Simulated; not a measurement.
# TiSi2: element swaps in one structure, part 3 of 3

The structure type of TiSi2 is kept and its elements are changed: Si → Sn. Wanted are volume, gap and formation energy of each.

DFT PBE, scalar-relativistic, plane waves, PAW. Earlier steps stand in the parts before.

## (5) Relaxing cell and atoms (TiSn2)

input.yaml

```yaml
crystal:
  lattice:
    - [2.0257465286, -7.6550592416, 0.0]
    - [2.0257465286, 7.6550592416, 0.0]
    - [0.0, 0.0, 4.1957348394]
  atoms:
    - { symbol: Ti, position: [0.8965647567, 0.1034352433, 0.75] }
    - { symbol: Ti, position: [0.1034352433, 0.8965647567, 0.25] }
    - { symbol: Sn, position: [0.5676702272, 0.4323297728, 0.75] }
    - { symbol: Sn, position: [0.4323297728, 0.5676702272, 0.25] }
    - { symbol: Sn, position: [0.2500665918, 0.7499334082, 0.75] }
    - { symbol: Sn, position: [0.7499334082, 0.2500665918, 0.25] }
basis:
  ecutwfc: 420
kpoints:
  mp_grid: { grid: [10, 10, 8] }
hamiltonian:
  xc: pbe
scf:
  occupations: { method: gaussian, width: 0.1 }
output:
  forces: true
  stress: true
  eigenvalues: true
relax:
  adjacent_minimum: "off"
  f_tol: 0.01
  max_steps: 60
  cell: { stress_tol: 0.1 }
```

The run is started by

```
$ dft run input.yaml --threads 1 --pin off --max-ram 2560MiB --backend cpu --events-out ev --progress --plain --runs-dir out
```

The program printed:

```text
Warning: RAYON_NUM_THREADS=1 ignored (pool sized by the plan → 1); use --threads N
Engine: dft, aarch64-unknown-linux-gnu
Pseudopotentials: kind: paw
Pseudopotential: Ti, paw, valence charge 12, recommended cutoff 420 eV (normal), Ti.paw
Pseudopotential: Sn, paw, valence charge 14, recommended cutoff 420 eV (normal), Sn.paw
Functional definition: PBE
  parameter kappa = 0.804
  parameter beta = 0.06672455060314922
  exchange = pbe_x(kappa = kappa, mu = beta*pi^2/3)
  correlation = pbe_c(beta = beta)
Crystal: 6 atoms, lattice volume = 130.128 Å³
Basis set: ecut = 420 eV, 2529 PW (Γ), exchange–correlation on 108×108×60 points (8 copies of the dense FFT grid, shifted against one another)
Bands: 48, of which v1, the nominal top of the filled ones, is band 40 counted from 1 (39 counted from 0)
Symmetry: 8 space group operations
Space group: Cmcm (ITA 63), of the structure as read, at distance tolerance 5.1e-5 Å
k-points: 155 of 800
Non-local potential: Ti, projectors of the file, l = 0: 3, l = 1: 2, l = 2: 3, l = 3: 1
Non-local potential: Sn, projectors of the file, l = 0: 2, l = 1: 2, l = 2: 2, l = 3: 2
PAW form: soft (Blöchl's): semilocal exchange-correlation on the pseudo side does not see the compensation charge
PAW one-centre angular grid: Ti, 590 points (default); XC on 64 Gauss nodes
PAW one-centre angular grid: Sn, 590 points (default); XC on 64 Gauss nodes
Initial density: superposition of atomic densities (neutral atoms: chi_scale 0, normalization atom), corrected by the library's trained network
Initial wavefunctions: pseudopotential atomic-orbital guess
Functional: x = pbe(κ = 0.804, μ = 0.2195149727645171), c = pbe(β = 0.06672455060314922)
SCF iter   1: F=—  HF=-29097.039390 eV  |F-HF|=—  |Δ(HF+E_count)|=         —  Δρ=4.23e-3  dr2=4.20e-2  ethr=1.77e-3  ⟨swp⟩=6.7  Hψ=30298  notcnv=0
preconditioner: auto → Kerker (q_TF=auto, 2.516 Å⁻¹)  [metal: Δε(μ)=0.009 eV  Ē_g=16.176 eV  σ=0.100 eV  W_gap=0.05  n_scr=40 (ndim 8)  ℏωp=26.0 eV  f_vac=0.000  D(μ)=2.76/eV (n_scr^D=14)]
SCF iter   2: F=—  HF=-29097.035876 eV  |F-HF|=—  |Δ(HF+E_count)|=   3.51e-3  Δρ=2.05e-3  dr2=1.57e-2  ethr=5.26e-5  ⟨swp⟩=1.6  Hψ=8925  notcnv=0  defer=15
SCF iter   3: F=—  HF=-29097.034106 eV  |F-HF|=—  |Δ(HF+E_count)|=   1.77e-3  Δρ=4.45e-4  dr2=1.91e-3  ethr=1.97e-5  ⟨swp⟩=2.0  Hψ=8261  notcnv=0  defer=15
SCF iter   4: F=—  HF=-29097.033813 eV  |F-HF|=—  |Δ(HF+E_count)|=   2.93e-4  Δρ=1.59e-4  dr2=6.03e-5  ethr=2.39e-6  ⟨swp⟩=2.0  Hψ=8613  notcnv=0  defer=15
SCF iter   5: F=—  HF=-29097.033874 eV  |F-HF|=—  |Δ(HF+E_count)|=   6.06e-5  Δρ=5.41e-5  dr2=6.94e-6  ethr=7.54e-8  ⟨swp⟩=2.3  Hψ=10235  notcnv=0  defer=15
SCF iter   6: F=—  HF=-29097.033873 eV  |F-HF|=—  |Δ(HF+E_count)|=   4.15e-7  Δρ=1.40e-5  dr2=4.68e-7  ethr=8.67e-9  ⟨swp⟩=2.0  Hψ=8559  notcnv=0  defer=15
SCF iter   7: F=-29097.033873 eV  HF=-29097.033873 eV  |F-HF|=1.21e-8  |Δ(HF+E_count)|=   5.42e-9  Δρ=4.06e-6  dr2=2.69e-8  ethr=1.25e-10  ⟨swp⟩=10.3  Hψ=31698  notcnv=0
SCF 1 converged in 7 iterations: F = -29097.033873 eV  dr2 = 2.69e-8
relax step   1: F+E_penalty+E_count = -29097.03387329 eV  Δ(F+E_penalty+E_count) = +0.000e0 eV  max|allowed force component| = 2.139e-2 eV/Å  Δτ_max = 0.0000 Å  P = +0.055 GPa  Ω = 130.128 Å³  (7 SCF iters, dr2 threshold 1.00e-7 eV, accepted)
Crystal: 6 atoms, lattice volume = 130.290 Å³
Basis set: ecut = 420 eV, 2533 PW (Γ), exchange–correlation on 108×108×60 points (8 copies of the dense FFT grid, shifted against one another)
Initial density: handed on by an earlier stage of this run
Initial wavefunctions: those handed on with the density
iter 1 solved again at ethr=5.93e-7 eV; its pass at ethr=3.10e-3 eV (dr2=4.74e-4 eV) is discarded
SCF iter   1: F=—  HF=-29097.034303 eV  |F-HF|=—  |Δ(HF+E_count)|=         —  Δρ=4.87e-4  dr2=5.33e-4  ethr=5.93e-7  ⟨swp⟩=2.9  Hψ=33956  notcnv=0
preconditioner: auto → Kerker (q_TF=auto, 2.515 Å⁻¹)  [metal: Δε(μ)=0.017 eV  Ē_g=16.210 eV  σ=0.100 eV  W_gap=0.10  n_scr=40 (ndim 8)  ℏωp=26.0 eV  f_vac=0.000  D(μ)=2.79/eV (n_scr^D=14)]
SCF iter   2: F=—  HF=-29097.034242 eV  |F-HF|=—  |Δ(HF+E_count)|=   6.06e-5  Δρ=2.73e-4  dr2=2.23e-4  ethr=5.93e-7  ⟨swp⟩=1.2  Hψ=7473  notcnv=0
SCF iter   3: F=—  HF=-29097.034202 eV  |F-HF|=—  |Δ(HF+E_count)|=   4.00e-5  Δρ=5.31e-5  dr2=1.79e-5  ethr=2.79e-7  ⟨swp⟩=2.0  Hψ=8454  notcnv=0
SCF iter   4: F=—  HF=-29097.034265 eV  |F-HF|=—  |Δ(HF+E_count)|=   6.27e-5  Δρ=1.97e-5  dr2=9.85e-7  ethr=2.24e-8  ⟨swp⟩=2.0  Hψ=8679  notcnv=0
iter 5 did not close the SCF: its close was put off for the readings that it lacked (scf_convergence_deferred on its scf_iter line)
SCF iter   5: F=-29097.034265 eV  HF=-29097.034265 eV  |F-HF|=6.81e-8  |Δ(HF+E_count)|=   1.26e-7  Δρ=7.16e-6  dr2=1.14e-7  ethr=1.23e-9  ⟨swp⟩=2.2  Hψ=12096  notcnv=0
SCF iter   6: F=-29097.034265 eV  HF=-29097.034265 eV  |F-HF|=2.78e-9  |Δ(HF+E_count)|=   9.88e-9  Δρ=1.88e-6  dr2=7.06e-9  ethr=1.43e-10  ⟨swp⟩=3.1  Hψ=24698  notcnv=0
SCF 2 converged in 6 iterations: F = -29097.034265 eV  dr2 = 7.06e-9
relax step   2: F+E_penalty+E_count = -29097.03426481 eV  Δ(F+E_penalty+E_count) = -3.915e-4 eV  max|allowed force component| = 2.115e-2 eV/Å  Δτ_max = 0.0053 Å  P = -0.066 GPa  Ω = 130.290 Å³  energy of the carried Pulay correction = -3.968e-5 eV  (6 SCF iters, dr2 threshold 1.60e-7 eV, accepted)
Crystal: 6 atoms, lattice volume = 130.161 Å³
iter 1 solved again at ethr=4.43e-7 eV; its pass at ethr=3.10e-3 eV (dr2=3.55e-4 eV) is discarded
SCF iter   1: F=—  HF=-29097.034407 eV  |F-HF|=—  |Δ(HF+E_count)|=         —  Δρ=2.39e-4  dr2=3.70e-4  ethr=4.43e-7  ⟨swp⟩=2.5  Hψ=30765  notcnv=0
preconditioner: auto → Kerker (q_TF=auto, 2.516 Å⁻¹)  [metal: Δε(μ)=0.014 eV  Ē_g=16.206 eV  σ=0.100 eV  W_gap=0.08  n_scr=40 (ndim 8)  ℏωp=26.0 eV  f_vac=0.000  D(μ)=2.78/eV (n_scr^D=14)]
SCF iter   2: F=—  HF=-29097.034391 eV  |F-HF|=—  |Δ(HF+E_count)|=   1.67e-5  Δρ=1.34e-4  dr2=1.62e-4  ethr=4.43e-7  ⟨swp⟩=1.1  Hψ=7456  notcnv=0
SCF iter   3: F=—  HF=-29097.034366 eV  |F-HF|=—  |Δ(HF+E_count)|=   2.51e-5  Δρ=3.04e-5  dr2=1.20e-5  ethr=2.02e-7  ⟨swp⟩=2.0  Hψ=8591  notcnv=0
SCF iter   4: F=—  HF=-29097.034420 eV  |F-HF|=—  |Δ(HF+E_count)|=   5.48e-5  Δρ=1.37e-5  dr2=4.34e-7  ethr=1.50e-8  ⟨swp⟩=2.0  Hψ=8766  notcnv=0
iter 5 did not close the SCF: its close was put off for the readings that it lacked (scf_convergence_deferred on its scf_iter line)
SCF iter   5: F=-29097.034420 eV  HF=-29097.034420 eV  |F-HF|=1.19e-8  |Δ(HF+E_count)|=   4.55e-8  Δρ=3.43e-6  dr2=2.31e-8  ethr=5.43e-10  ⟨swp⟩=2.0  Hψ=8903  notcnv=0
SCF iter   6: F=-29097.034420 eV  HF=-29097.034420 eV  |F-HF|=4.40e-10  |Δ(HF+E_count)|=  2.58e-10  Δρ=8.03e-7  dr2=1.08e-9  ethr=2.89e-11  ⟨swp⟩=3.1  Hψ=25073  notcnv=0
SCF 3 converged in 6 iterations: F = -29097.034420 eV  dr2 = 1.08e-9
relax step   3: F+E_penalty+E_count = -29097.03442025 eV  Δ(F+E_penalty+E_count) = -1.554e-4 eV  max|allowed force component| = 1.855e-3 eV/Å  Δτ_max = 0.0024 Å  P = +0.004 GPa  Ω = 130.161 Å³  energy of the carried Pulay correction = -8.053e-6 eV  (6 SCF iters, dr2 threshold 2.97e-8 eV, accepted)
Initial wavefunctions: pseudopotential atomic-orbital guess (no wavefunctions were taken with the density)
iter 1 solved again at ethr=5.99e-8 eV; its pass at ethr=3.10e-3 eV (dr2=4.79e-5 eV) is discarded
SCF iter   1: F=—  HF=-29097.034359 eV  |F-HF|=—  |Δ(HF+E_count)|=         —  Δρ=3.58e-5  dr2=3.71e-8  ethr=5.99e-8  ⟨swp⟩=4.0  Hψ=50453  notcnv=0
preconditioner: auto → Kerker (q_TF=auto, 2.516 Å⁻¹)  [metal: Δε(μ)=0.015 eV  Ē_g=16.210 eV  σ=0.100 eV  W_gap=0.08  n_scr=40 (ndim 8)  ℏωp=26.0 eV  f_vac=0.000  D(μ)=2.78/eV (n_scr^D=14)]
SCF iter   2: F=—  HF=-29097.034429 eV  |F-HF|=—  |Δ(HF+E_count)|=   6.97e-5  Δρ=1.82e-5  dr2=9.94e-9  ethr=4.64e-11  ⟨swp⟩=2.4  Hψ=13818  notcnv=0
iter 3 did not close the SCF: its close was put off for the readings that it lacked (scf_convergence_deferred on its scf_iter line)
SCF iter   3: F=-29097.034431 eV  HF=-29097.034431 eV  |F-HF|=1.09e-11  |Δ(HF+E_count)|=   1.80e-6  Δρ=2.71e-7  dr2=8.13e-11  ethr=1.24e-11  ⟨swp⟩=1.8  Hψ=7863  notcnv=0
iter 4 did not close the SCF: its close was put off for the readings that it lacked (scf_convergence_deferred on its scf_iter line)
SCF iter   4: F=-29097.034431 eV  HF=-29097.034431 eV  |F-HF|=0.00e0  |Δ(HF+E_count)|=  1.09e-11  Δρ=1.16e-7  dr2=2.51e-11  ethr=1.00e-12  ⟨swp⟩=1.0  Hψ=7441  notcnv=0
iter 5 did not close the SCF: its close was put off for the readings that it lacked (scf_convergence_deferred on its scf_iter line)
SCF iter   5: F=-29097.034431 eV  HF=-29097.034431 eV  |F-HF|=3.64e-12  |Δ(HF+E_count)|=  3.64e-12  Δρ=3.29e-8  dr2=3.08e-12  ethr=1.00e-12  ⟨swp⟩=1.0  Hψ=7440  notcnv=0
iter 6 did not close the SCF: its close was put off for the readings that it lacked (scf_convergence_deferred on its scf_iter line)
SCF iter   6: F=-29097.034431 eV  HF=-29097.034431 eV  |F-HF|=7.28e-12  |Δ(HF+E_count)|=  3.64e-12  Δρ=1.23e-8  dr2=4.29e-13  ethr=1.00e-12  ⟨swp⟩=1.0  Hψ=7440  notcnv=0
SCF iter   7: F=-29097.034431 eV  HF=-29097.034431 eV  |F-HF|=7.28e-12  |Δ(HF+E_count)|=    0.00e0  Δρ=3.88e-9  dr2=3.42e-14  ethr=1.00e-12  ⟨swp⟩=2.4  Hψ=17326  notcnv=0
SCF 4 converged in 7 iterations: F = -29097.034431 eV  dr2 = 3.42e-14
relax step   4: F+E_penalty+E_count = -29097.03443053 eV  Δ(F+E_penalty+E_count) = -1.027e-5 eV  max|allowed force component| = 1.847e-3 eV/Å  Δτ_max = 0.0000 Å  P = +0.004 GPa  Ω = 130.161 Å³  stress off target by 6.75e-3 GPa  SCF on the basis re-selected at this cell (its energy is not comparable with the rows above)  (7 SCF iters)
basis re-selected at this cell: Δ(F+E_penalty+E_count) = -1.027e-5 eV, ΔP = -0.000 GPa vs the last step (what re-selecting the basis moved, of the pressure what is left beyond the Pulay correction that the steps carried, after the strain that the cell walked since its last selection, with what the two solves' SCF thresholds leave and, on support functions, any second-order correction that the steps lacked; it is no measure of the basis error at this ecutwfc). This SCF's stress stands 6.75e-3 GPa from its target on what of the cell is left free (relax.cell.stress_tol is 1.00e-1 GPa) and its largest allowed force component is 1.85e-3 eV/Å (relax.f_tol is 1.00e-2 eV/Å): within both
SCF converged after 7 iterations
Free energy (F): -29097.034431 eV
Harris-Foulkes:  -29097.034431 eV  (|F-HF|=7.28e-12)
Internal energy: -29097.020530 eV  (E = F + TS)
E sigma→0 (E₀):  -29097.027480 eV
Entropy (-TS):   -0.013901 eV (-2.317 meV/atom)
Fermi energy:    13.250522 eV
--- Per-component energies (eV) ---
  E_band       = -537.212422
  E_kinetic    = 1295.419955
  E_local      = -4648.489537  (includes V_loc(G=0)·N_el)
  E_nonlocal   = -108.018872
  E_hartree    = 2664.191151
  E_xc         = -1725.295245
  E_vxc        = -629.170695  (∫ρ·V_xc dr)
  E_paw        = -18648.437356  (= ΣΔE_a)
  E_vpaw       = -1775.335808  (= ΣTr[D̂ρ^β])
  E_aug_tail   = 0.000231  (compensation charges beyond the density's cutoff)
  E_ewald      = -7926.390857
  E_smearing   = -0.013901  (= −TS)
  E_closure    = -0.000000  (closes the sum)
  Σ components = -29097.034431   (vs F -29097.034431, Δ=0.00e0)
--- Forces (eV/Å), atoms counted from 1 ---
  atom   1  Ti     0.00000000    -0.00024770    -0.00000000
  atom   2  Ti    -0.00000000     0.00024770     0.00000000
  atom   3  Sn    -0.00000000    -0.00184716     0.00000000
  atom   4  Sn     0.00000000     0.00184716    -0.00000000
  atom   5  Sn     0.00000000    -0.00158726    -0.00000000
  atom   6  Sn    -0.00000000     0.00158726     0.00000000
  max |Σ_I F_I| component: 2.17e-19 eV/Å
--- Stress (GPa, compression-positive) ---
        0.006745      -0.000000       0.000000
       -0.000000       0.001140       0.000000
        0.000000       0.000000       0.003109
  P = ⅓ Tr σ = 0.0037 GPa (0.037 kbar)
--- Band table (eV; the first three rows and the last of 155) ---
  k-point 0: bands = ["-44.1605", "-44.1593", "-20.4698", "-20.4644", "-20.4428", "-20.4407", "-20.4042", "-20.3883", "-8.7981", "-8.6033", "-8.4979", "-8.4891", "-8.4380", "-8.4365", "-8.4056", "-8.3260", "-8.2886", "-8.2832", "-8.2735", "-8.2466", "-8.2179", "-8.2137", "-8.2111", "-8.2093", "-8.2019", "-8.1476", "-8.1251", "-8.0276", "1.6494", "3.9046", "5.4133", "9.8798", "10.2618", "10.8138", "11.3221", "11.5483", "11.5939", "11.8741", "12.0657", "13.4050", "13.5637", "13.6912", "13.7821", "14.1984", "14.5444", "14.8881", "14.9427", "15.3353"]
  k-point 1: bands = ["-44.1604", "-44.1593", "-20.4709", "-20.4659", "-20.4428", "-20.4408", "-20.4034", "-20.3887", "-8.7715", "-8.5874", "-8.4897", "-8.4766", "-8.4343", "-8.4304", "-8.3976", "-8.3249", "-8.2900", "-8.2889", "-8.2740", "-8.2561", "-8.2290", "-8.2167", "-8.2166", "-8.2105", "-8.1999", "-8.1519", "-8.1315", "-8.0599", "1.7884", "4.0345", "5.5148", "8.4286", "10.2685", "10.9365", "11.3754", "11.4716", "11.8902", "11.9849", "12.0754", "13.3413", "13.5827", "13.7022", "13.7049", "14.2549", "14.5439", "14.6264", "14.8510", "15.5203"]
  k-point 2: bands = ["-44.1602", "-44.1593", "-20.4735", "-20.4697", "-20.4428", "-20.4413", "-20.4012", "-20.3901", "-8.6948", "-8.5427", "-8.4658", "-8.4424", "-8.4231", "-8.4128", "-8.3763", "-8.3249", "-8.3040", "-8.2925", "-8.2790", "-8.2780", "-8.2653", "-8.2353", "-8.2335", "-8.2078", "-8.1960", "-8.1593", "-8.1501", "-8.1457", "2.2047", "4.4212", "5.6607", "7.0027", "8.9357", "10.5571", "11.2486", "11.8210", "12.0380", "12.0813", "12.7422", "13.0143", "13.5134", "13.6483", "13.7922", "14.1306", "14.7090", "14.9898", "15.1757", "15.3761"]
  k-point 154: bands = ["-44.1596", "-44.1596", "-20.4761", "-20.4761", "-20.4423", "-20.4423", "-20.3951", "-20.3951", "-8.4334", "-8.4334", "-8.4013", "-8.4013", "-8.3957", "-8.3957", "-8.3594", "-8.3594", "-8.3563", "-8.3563", "-8.3317", "-8.3317", "-8.2921", "-8.2921", "-8.2830", "-8.2830", "-8.1998", "-8.1998", "-8.1561", "-8.1561", "4.0687", "4.0687", "5.1828", "5.1828", "10.2925", "10.2925", "10.6578", "10.6578", "11.8095", "11.8095", "12.8248", "12.8248", "13.3990", "13.3990", "13.9086", "13.9086", "14.7756", "14.7756", "15.3936", "15.3936"]
--- Relaxed structure (3 steps of the walk, 3 accepted, 1 SCFs on fresh bases) ---
  F+E_penalty+E_count = -29097.03443053 eV   max|allowed force component| = 1.847e-3 eV/Å   (the final SCF, on the basis selected at the relaxed cell)
  cell:  # Å, volume = 130.1611 Å³
    - [2.023862964527637, -7.640921397878025, -2.368348194129785e-19]
    - [2.023862964527637, 7.640921397878025, -2.3683481941297186e-19]
    - [-4.905332868474787e-19, 1.8138833817809557e-33, 4.208472747441804]
  atoms:
    - { symbol: Ti, position: [0.8966779670374943, 0.10332203296250575, 0.7500000000000001] }
    - { symbol: Ti, position: [0.10332203296250575, 0.8966779670374943, 0.25000000000000006] }
    - { symbol: Sn, position: [0.5675057300346856, 0.43249426996531437, 0.7500000000000001] }
    - { symbol: Sn, position: [0.43249426996531437, 0.5675057300346856, 0.25000000000000006] }
    - { symbol: Sn, position: [0.25045183574992114, 0.7495481642500789, 0.7500000000000001] }
    - { symbol: Sn, position: [0.7495481642500789, 0.25045183574992114, 0.25000000000000006] }
```

It took 4 min on 1 thread of Arm Neoverse V2, shared host; peak memory 0.9 GiB.

Step by step:

| step | E - E(step 1) (eV/cell) | largest force component (eV/Å) | pressure (GPa) | volume (Å³) |
| --- | --- | --- | --- | --- |
| 1 | 0.0000 | 0.0214 | 0.05 | 130.13 |
| 2 | -0.0004 | 0.0211 | -0.07 | 130.29 |
| 3 | -0.0005 | 0.0019 | 0.00 | 130.16 |
| 4 | -0.0006 | 0.0018 | 0.00 | 130.16 |

Step 1 is the start. Step 4 repeats the geometry before it on a plane-wave basis chosen anew for that cell, so its energy need not be comparable with the rows above.

Lengths and angles in the start's conventional setting:

|  | before | after | change |
| --- | --- | --- | --- |
| a (Å) | 4.051 | 4.048 | -0.1 % |
| b (Å) | 15.310 | 15.282 | -0.2 % |
| c (Å) | 4.196 | 4.208 | +0.3 % |
| volume (Å³/atom) | 21.69 | 21.69 | 0.0 % |
| shortest distance (Å) | 2.916 | 2.920 | +0.1 % |
| space group (0.01 Å) | Cmcm | Cmcm | same |

The run keeps the 8 symmetry operations of the start, so it could not have lowered the symmetry.

## (6) Changing settings: dispersion d4, occupations.method methfessel_paxton, occupations.width 0.3, eigensolver.kind davidson

input.yaml

```yaml
crystal:
  lattice:
    - [2.0238629645, -7.6409213979, 0.0]
    - [2.0238629645, 7.6409213979, 0.0]
    - [0.0, 0.0, 4.2084727474]
  atoms:
    - { symbol: Ti, position: [0.896677967, 0.103322033, 0.75] }
    - { symbol: Ti, position: [0.103322033, 0.896677967, 0.25] }
    - { symbol: Sn, position: [0.56750573, 0.43249427, 0.75] }
    - { symbol: Sn, position: [0.43249427, 0.56750573, 0.25] }
    - { symbol: Sn, position: [0.2504518357, 0.7495481643, 0.75] }
    - { symbol: Sn, position: [0.7495481643, 0.2504518357, 0.25] }
basis:
  ecutwfc: 420
kpoints:
  mp_grid: { grid: [10, 10, 8] }
hamiltonian:
  xc: pbe
  dispersion: d4
scf:
  occupations: { method: methfessel_paxton, width: 0.3 }
  eigensolver: { kind: davidson }
output:
  forces: true
  eigenvalues: true
  stress: true
```

The run is started by

```
$ dft run input.yaml --threads 1 --pin off --max-ram 2560MiB --backend cpu --events-out ev --progress --plain --runs-dir out
```

The program printed, shortened:

```text
Warning: RAYON_NUM_THREADS=1 ignored (pool sized by the plan → 1); use --threads N
[...]
[... 4 set-up lines as earlier in the session ...]
[...]
Crystal: 6 atoms, lattice volume = 130.161 Å³
[...]
  atom   3  Sn    -0.00000000     0.00039710     0.00000000
  atom   4  Sn     0.00000000    -0.00039710    -0.00000000
  atom   5  Sn     0.00000000    -0.00277956    -0.00000000
  atom   6  Sn    -0.00000000     0.00277956     0.00000000
[...]
--- Stress (GPa, compression-positive) ---
       -2.885504      -0.000000       0.000000
       -0.000000      -2.790531      -0.000000
        0.000000      -0.000000      -2.842193
  P = ⅓ Tr σ = -2.8394 GPa (-28.394 kbar)
--- Band table (eV; the first three rows and the last of 155) ---
[...]
```

Wall time 97 s (1 thread of Arm Neoverse V2, shared host); peak memory 0.78 GiB.

```tsv
run	ending	energy change	pressure (GPa)	gap (eV)	force (eV/Å)	cycles	time
step 5	converged	0	0.0	0.00	0.00	-	4 min
variant	converged	-389.9 meV/atom (σ→0) (offset of the dispersion model)	-2.8	0.00	0.01	9	97 s
```

Changing the dispersion term, smearing and solver moves the energy by -389.9 meV/atom (σ→0 values), and the pressure goes from 0.0 to -2.8 GPa.

## (7) Side by side

```tsv
swap	formula	volume (Å³/atom)	a (Å)	b (Å)	c (Å)	gap (eV)	space group	ΔH_f (eV/atom)
none	TiSi2	14.35	7.009	7.009	3.579	metal	Cmcm (63)	-0.566
Si → Sn	TiSn2	21.69	7.904	7.904	4.208	metal	Cmcm (63)	-0.141
```

Lengths are those of the computed cell. Formation energies count from the elements' standard states in the same functional (gases as molecules), at zero temperature and without zero-point motion.

## (8) Results

This closing draws on all 3 parts.

| quantity | value |
| --- | --- |
| Si → Sn (TiSn2) | 21.69 Å³/atom, gap none (metal), ΔH_f -0.14 eV/atom |
| step 6, run with dispersion d4, occupations.method methfessel_paxton, occupations.width 0.3, eigensolver.kind davidson (against step 5) | -389.9 meV/atom; the pressure goes from 0.0 to -2.8 GPa |

What this shows: Si → Sn changes the volume per atom by +51.2 %. Both are metals at this level. TiSi2 has the lowest formation energy in this structure (-0.57 eV/atom). A negative value alone does not show stability: other structures and competing compounds were not computed.
